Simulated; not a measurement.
**C₂H₅Cl₃HfSe: single points with varied inputs**

Aim: run C₂H₅Cl₃HfSe under a spread of inputs, and see what each costs and gives.

Program: an electronic-structure code, Gaussian basis. Level of theory: the settings change from run to run. These are calculated values, not measurements.

## 1. The molecule

The geometry comes from an earlier relaxation with PBE0-D4 in a triple-zeta def2 set; it is a stationary point, not always the lowest conformer. Hf takes a core potential in def2 sets; no spin-orbit term is included.

SMILES `CC[Se][Hf]([Cl])([Cl])[Cl]`, 12 atoms, charge 0, spin multiplicity 1.

Atoms are counted from 1 here; the program's logs count them from 0.

Bond lengths: C1–C2 1.510 Å, C1–H8 1.091 Å, C1–H9 1.094 Å, C1–H10 1.091 Å, C2–Se3 1.990 Å, C2–H11 1.098 Å, C2–H12 1.089 Å, Se3–Hf4 2.516 Å, Hf4–Cl5 2.319 Å, Hf4–Cl6 2.335 Å, Hf4–Cl7 2.334 Å. Angles: C2–C1–H8 111.2°, C2–C1–H9 109.9°, C2–C1–H10 111.1°, H8–C1–H9 108.2°, H8–C1–H10 108.2°, H9–C1–H10 108.2°, C1–C2–Se3 111.8°, C1–C2–H11 110.6°, C1–C2–H12 113.0°, Se3–C2–H11 110.6°, Se3–C2–H12 104.7°, H11–C2–H12 105.9°, C2–Se3–Hf4 86.0°, Se3–Hf4–Cl5 107.3°, Se3–Hf4–Cl6 108.4°, Se3–Hf4–Cl7 109.3°, Cl5–Hf4–Cl6 111.3°, Cl5–Hf4–Cl7 111.0° and more.

As a file:

```
atom    x (Å)    y (Å)    z (Å)
  C1   0.2709  -0.7211   1.7795
  C2   0.3567  -0.9421   0.2885
 Se3   1.6584   0.2963  -0.5677
 Hf4  -0.3350   1.3169  -1.7138
 Cl5   0.4350   3.1064  -2.9714
 Cl6  -1.8457   2.0198  -0.0779
 Cl7  -1.3510  -0.2866  -3.0722
  H8  -0.0929   0.2816   2.0086
  H9  -0.4189  -1.4444   2.2244
 H10   1.2469  -0.8454   2.2511
 H11  -0.6340  -0.8426  -0.1749
 H12   0.7098  -1.9387   0.0256
```

## 2. B2GP-PLYP/def2-TZVPP

Options: atoms shaken by 0.08 Å, high accuracy.

Input file in.yaml:

```yaml
crystal:
  periodic: [false, false, false]
  atoms:
    - {symbol: C, position_ang: [0.379317, -0.747919, 1.855456]}
    - {symbol: C, position_ang: [0.489739, -0.921740, 0.285457]}
    - {symbol: Se, position_ang: [1.793708, 0.278893, -0.563677]}
    - {symbol: Hf, position_ang: [-0.296455, 1.421949, -1.735845]}
    - {symbol: Cl, position_ang: [0.466403, 3.150243, -3.025181]}
    - {symbol: Cl, position_ang: [-1.793927, 1.963097, 0.178542]}
    - {symbol: Cl, position_ang: [-1.391648, -0.344244, -2.999281]}
    - {symbol: H, position_ang: [-0.140381, 0.345815, 1.904411]}
    - {symbol: H, position_ang: [-0.408228, -1.486705, 2.251448]}
    - {symbol: H, position_ang: [1.222739, -0.877872, 2.158400]}
    - {symbol: H, position_ang: [-0.728563, -0.768217, -0.171003]}
    - {symbol: H, position_ang: [0.940180, -1.973300, -0.091515]}
basis:
  gaussian: {orbitals: def2-TZVPP}
hamiltonian: {xc: {name: B2GP-PLYP}}
accuracy: high
output: {forces: true}
```

Command:

```sh
> dft run in.yaml --threads 2 --pin off --events-out ev --progress --plain --max-ram 22528MiB --backend cuda --devices 0, --max-vram 18GiB
```

The program printed, cut to the lines that bear on the results:

```text
Functional definition: B2GP-PLYP
  name "B2GP-PLYP"
  cite "Karton, Tarnopolsky, Lamère, Schatz & Martin, J. Phys. Chem. A 112, 12868 (2008) doi:10.1021/jp801805p"
  cite "Becke, Phys. Rev. A 38, 3098 (1988) doi:10.1103/PhysRevA.38.3098"
  cite "Lee, Yang & Parr, Phys. Rev. B 37, 785 (1988) doi:10.1103/PhysRevB.37.785"
[...]
6075 factors; integrals over basis functions are off by at most 3.0e-6 eV
[...]
mean field -106336.57474248 eV, -3907.7970442670 hartree, gradient 8.0e-8 eV, S^2 0.000000; 0 other end points of the search recorded, 0 dependent functions left out
26 core orbitals not correlated: weight in the atoms' cores, before any rotation towards them, 1.000 or more for the frozen orbitals, at most 0.000 for the correlated occupied ones
reference -106336.57476685 eV, -3907.7970451626 hartree; 31, 31 occupied and 305, 305 virtual orbitals, 6075 factors
second order -47.69869861 eV of doubles, -0.00000000 eV of singles
[...]
Total energy: -106353.74629835 eV, -3908.4280873059 hartree
Atom 0 at     0.379317    -0.747919     1.855456 Å, force   -12.293511     2.677557    -5.751031 eV/Å
Atom 1 at     0.489739    -0.921740     0.285457 Å, force    -2.618437    -2.208809    -1.026183 eV/Å
Atom 2 at     1.793708     0.278893    -0.563677 Å, force    -1.051082     1.174131    -0.698199 eV/Å
Atom 3 at    -0.296455     1.421949    -1.735845 Å, force    -0.622852    -2.131857     1.960806 eV/Å
Atom 4 at     0.466403     3.150243    -3.025181 Å, force     0.121087     0.444469    -0.296120 eV/Å
Atom 5 at    -1.793927     1.963097     0.178542 Å, force     0.976550    -0.135522    -1.416720 eV/Å
Atom 6 at    -1.391648    -0.344244    -2.999281 Å, force     0.576200     1.064233     0.505064 eV/Å
Atom 7 at    -0.140381     0.345815     1.904411 Å, force     1.798612    -2.591921     0.660662 eV/Å
Atom 8 at    -0.408228    -1.486705     2.251448 Å, force     1.467807     1.060492    -0.525686 eV/Å
Atom 9 at     1.222739    -0.877872     2.158400 Å, force     9.557649    -0.962450     4.476883 eV/Å
Atom 10 at    -0.728563    -0.768217    -0.171003 Å, force     3.761016    -0.648471     1.017442 eV/Å
Atom 11 at     0.940180    -1.973300    -0.091515 Å, force    -1.673039     2.258147     1.093083 eV/Å
Dipole moment:     0.140989    -0.116727     0.109397 e Å
```

It took 35 s on 1 × H100 (card shared with other runs) with 2 threads of AMD EPYC 7R13, shared host; peak host memory 5 GiB.

Largest force 13.834 eV/Å, dipole 1.02 D.

## 3. r2SCANh/x2c-TZVPPall

Options: unrestricted orbitals, atoms shaken by 0.08 Å, D3(BJ) with three-body dispersion.

Input file in.yaml:

```yaml
crystal:
  periodic: [false, false, false]
  atoms:
    - {symbol: C, position_ang: [0.350489, -0.776348, 1.802918]}
    - {symbol: C, position_ang: [0.394654, -0.979793, 0.243178]}
    - {symbol: Se, position_ang: [1.680495, 0.274327, -0.665282]}
    - {symbol: Hf, position_ang: [-0.320475, 1.372058, -1.824618]}
    - {symbol: Cl, position_ang: [0.312165, 3.258830, -3.057772]}
    - {symbol: Cl, position_ang: [-1.973075, 2.051326, -0.074832]}
    - {symbol: Cl, position_ang: [-1.332886, -0.200597, -3.096593]}
    - {symbol: H, position_ang: [-0.149318, 0.334128, 2.043330]}
    - {symbol: H, position_ang: [-0.358588, -1.503406, 2.266726]}
    - {symbol: H, position_ang: [1.416180, -0.910168, 2.221763]}
    - {symbol: H, position_ang: [-0.687122, -0.709435, -0.327113]}
    - {symbol: H, position_ang: [0.759054, -2.038490, 0.064543]}
basis:
  gaussian: {orbitals: x2c-TZVPPall}
magnetization: {spin_polarized: true, initial_magnetization: 0}
hamiltonian: {xc: {name: r2SCANh}, dispersion: d3bjatm}
```

Launched as before.

The program printed, cut to the lines that bear on the results:

```text
Functional definition: r2SCANh
  name "r2SCANh"
  cite "Bursch, Neugebauer, Ehlert & Grimme, J. Chem. Phys. 156, 134105 (2022) doi:10.1063/5.0086040"
  cite "Furness, Kaplan, Ning, Perdew & Sun, J. Phys. Chem. Lett. 11, 8208 (2020) doi:10.1021/acs.jpclett.0c02405"
  cite "Furness, Kaplan, Ning, Perdew & Sun, J. Phys. Chem. Lett. 11, 9248 (2020) doi:10.1021/acs.jpclett.0c03077"
  parent r2scan
[...]
2805 factors; their error is unknown
[...]
mean field -516323.00801883 eV, -18974.5205683874 hartree, gradient 4.0e-5 eV, S^2 0.000000; 0 other end points of the search recorded, 0 dependent functions left out
reference -516323.00804469 eV, -18974.5205693377 hartree; 87, 87 occupied and 316, 316 virtual orbitals, 2805 factors
Total energy: -516323.15857289 eV, -18974.5261011471 hartree
Relativity: scalar
```

Wall time 12 s (1 × H100 (card shared with other runs) with 2 threads of AMD EPYC 7R13, shared host); peak host memory 1.2 GiB.

⟨S²⟩ 0.000.

## 4. PBE0-DH/def2-SVP

This run has charge +1, multiplicity 2, the search for lower states set to full.

Input file in.yaml:

```yaml
crystal:
  periodic: [false, false, false]
  atoms:
    - {symbol: C, position_ang: [0.270856, -0.721089, 1.779533]}
    - {symbol: C, position_ang: [0.356656, -0.942122, 0.288496]}
    - {symbol: Se, position_ang: [1.658392, 0.296265, -0.567677]}
    - {symbol: Hf, position_ang: [-0.335024, 1.316876, -1.713751]}
    - {symbol: Cl, position_ang: [0.434979, 3.106436, -2.971357]}
    - {symbol: Cl, position_ang: [-1.845677, 2.019768, -0.077931]}
    - {symbol: Cl, position_ang: [-1.351006, -0.286634, -3.072155]}
    - {symbol: H, position_ang: [-0.092935, 0.281635, 2.008645]}
    - {symbol: H, position_ang: [-0.418942, -1.444429, 2.224407]}
    - {symbol: H, position_ang: [1.246899, -0.845417, 2.251105]}
    - {symbol: H, position_ang: [-0.634041, -0.842626, -0.174906]}
    - {symbol: H, position_ang: [0.709842, -1.938684, 0.025580]}
basis:
  gaussian: {orbitals: def2-SVP}
total_charge: 1
magnetization: {spin_polarized: true, initial_magnetization: 1}
hamiltonian: {xc: {name: PBE0-DH}}
scf: {lower_state_search: full}
output: {forces: true}
```

Command:

```sh
> dft run in.yaml --threads 2 --pin off --events-out ev --progress --plain --max-ram 22528MiB --backend cpu
```

The program printed, cut to the lines that bear on the results:

```text
Functional definition: PBE0-DH
  name "PBE0-DH"
  cite "Brémond & Adamo, J. Chem. Phys. 135, 024106 (2011) doi:10.1063/1.3604569"
  cite "Perdew, Burke & Ernzerhof, Phys. Rev. Lett. 77, 3865 (1996) doi:10.1103/PhysRevLett.77.3865"
[...]
1657 factors; integrals over basis functions are off by at most 1.4e-3 eV
[...]
mean field -106323.66285779 eV, -3907.3225412565 hartree, gradient 3.4e-6 eV, S^2 0.755305; 10 other end points of the search recorded, 0 dependent functions left out
26 core orbitals not correlated: weight in the atoms' cores, before any rotation towards them, 1.000 or more for the frozen orbitals, at most 0.000 for the correlated occupied ones
reference -106323.66289394 eV, -3907.3225425850 hartree; 31, 30 occupied and 114, 115 virtual orbitals, 1657 factors
second order -37.99265156 eV of doubles, -0.00000000 eV of singles
[...]
Atom 2 at     1.658392     0.296265    -0.567677 Å, force     1.511591    -1.226592     1.254577 eV/Å
Atom 3 at    -0.335024     1.316876    -1.713751 Å, force    -2.715070     1.416277    -1.627140 eV/Å
Atom 4 at     0.434979     3.106436    -2.971357 Å, force    -0.098677    -0.510945     0.384375 eV/Å
Atom 5 at    -1.845677     2.019768    -0.077931 Å, force     0.585760    -0.221216    -0.326656 eV/Å
Atom 6 at    -1.351006    -0.286634    -3.072155 Å, force     0.469659     0.357561     0.433086 eV/Å
Atom 7 at    -0.092935     0.281635     2.008645 Å, force    -0.140799     0.107374     0.093929 eV/Å
Atom 8 at    -0.418942    -1.444429     2.224407 Å, force    -0.084343    -0.114192    -0.117620 eV/Å
Atom 9 at     1.246899    -0.845417     2.251105 Å, force     0.109327    -0.082590     0.132353 eV/Å
Atom 10 at    -0.634041    -0.842626    -0.174906 Å, force    -0.083149     0.085749    -0.157640 eV/Å
Atom 11 at     0.709842    -1.938684     0.025580 Å, force     0.316851    -0.244389    -0.120035 eV/Å
Dipole moment:     0.659208    -0.842042     0.870700 e Å
```

It took 1.9 min on 2 threads of AMD EPYC 7R13, shared host; peak memory 1.2 GiB.

Largest force 3.468 eV/Å, ⟨S²⟩ 0.755.

## 5. SVWN5/def2-mTZVPP

Set apart from the defaults: atoms shaken by 0.08 Å.

Input file in.yaml:

```yaml
crystal:
  periodic: [false, false, false]
  atoms:
    - {symbol: C, position_ang: [0.184015, -0.637000, 1.799568]}
    - {symbol: C, position_ang: [0.406893, -1.020222, 0.228583]}
    - {symbol: Se, position_ang: [1.733440, 0.343215, -0.534174]}
    - {symbol: Hf, position_ang: [-0.258565, 1.404051, -1.739983]}
    - {symbol: Cl, position_ang: [0.471648, 3.105570, -2.810764]}
    - {symbol: Cl, position_ang: [-1.875175, 1.856403, -0.107932]}
    - {symbol: Cl, position_ang: [-1.252200, -0.230514, -3.075148]}
    - {symbol: H, position_ang: [-0.159646, 0.280616, 2.107093]}
    - {symbol: H, position_ang: [-0.452114, -1.564906, 2.169345]}
    - {symbol: H, position_ang: [1.202397, -0.851127, 2.294669]}
    - {symbol: H, position_ang: [-0.677497, -1.003437, -0.147318]}
    - {symbol: H, position_ang: [0.604800, -2.083890, 0.194241]}
basis:
  gaussian: {orbitals: def2-mTZVPP}
hamiltonian: {xc: {name: SVWN5}}
output: {forces: true}
```

The command is unchanged.

The program printed, cut to the lines that bear on the results:

```text
Functional definition: SVWN5
  name "SVWN5"
  cite "Dirac, Proc. Camb. Phil. Soc. 26, 376 (1930) doi:10.1017/S0305004100016108"
  cite "Slater, Phys. Rev. 81, 385 (1951) doi:10.1103/PhysRev.81.385"
  cite "Vosko, Wilk & Nusair, Can. J. Phys. 58, 1200 (1980) doi:10.1139/p80-159"
[...]
2142 factors; their error is unknown
[...]
mean field -106151.16193627 eV, -3900.9832493162 hartree, gradient 3.7e-5 eV, S^2 0.000000; 0 other end points of the search recorded, 0 dependent functions left out
[...]
reference -106151.16198097 eV, -3900.9832509587 hartree; 57, 57 occupied and 159, 159 virtual orbitals, 2142 factors
Total energy: -106151.16198097 eV, -3900.9832509587 hartree
Atom 0 at     0.184015    -0.637000     1.799568 Å, force     2.481079    -6.255340    -1.448093 eV/Å
Atom 1 at     0.406893    -1.020222     0.228583 Å, force    -2.303864     2.404303     2.498029 eV/Å
Atom 2 at     1.733440     0.343215    -0.534174 Å, force    -1.075689    -0.901783    -0.093036 eV/Å
Atom 3 at    -0.258565     1.404051    -1.739983 Å, force    -1.293680    -4.005023     2.593701 eV/Å
Atom 4 at     0.471648     3.105570    -2.810764 Å, force     1.396943     3.352212    -2.090111 eV/Å
Atom 5 at    -1.875175     1.856403    -0.107932 Å, force     0.126375     0.151450    -0.045196 eV/Å
Atom 6 at    -1.252200    -0.230514    -3.075148 Å, force     0.081139     0.084507    -0.146057 eV/Å
Atom 7 at    -0.159646     0.280616     2.107093 Å, force    -1.216120     2.543893     0.275376 eV/Å
Atom 8 at    -0.452114    -1.564906     2.169345 Å, force     0.654383     1.906773    -0.299649 eV/Å
Atom 9 at     1.202397    -0.851127     2.294669 Å, force    -1.136594     0.532551    -0.404244 eV/Å
Atom 10 at    -0.677497    -1.003437    -0.147318 Å, force     1.174804     0.568944    -0.443807 eV/Å
Atom 11 at     0.604800    -2.083890     0.194241 Å, force     1.111224    -0.382486    -0.396912 eV/Å
Dipole moment:     0.090725    -0.080073     0.147473 e Å
```

Run time: 4.1 s. Hardware: 2 threads of AMD EPYC 7R13, shared host.

Largest force 6.883 eV/Å, dipole 0.92 D.

[end of part 1 of 2]
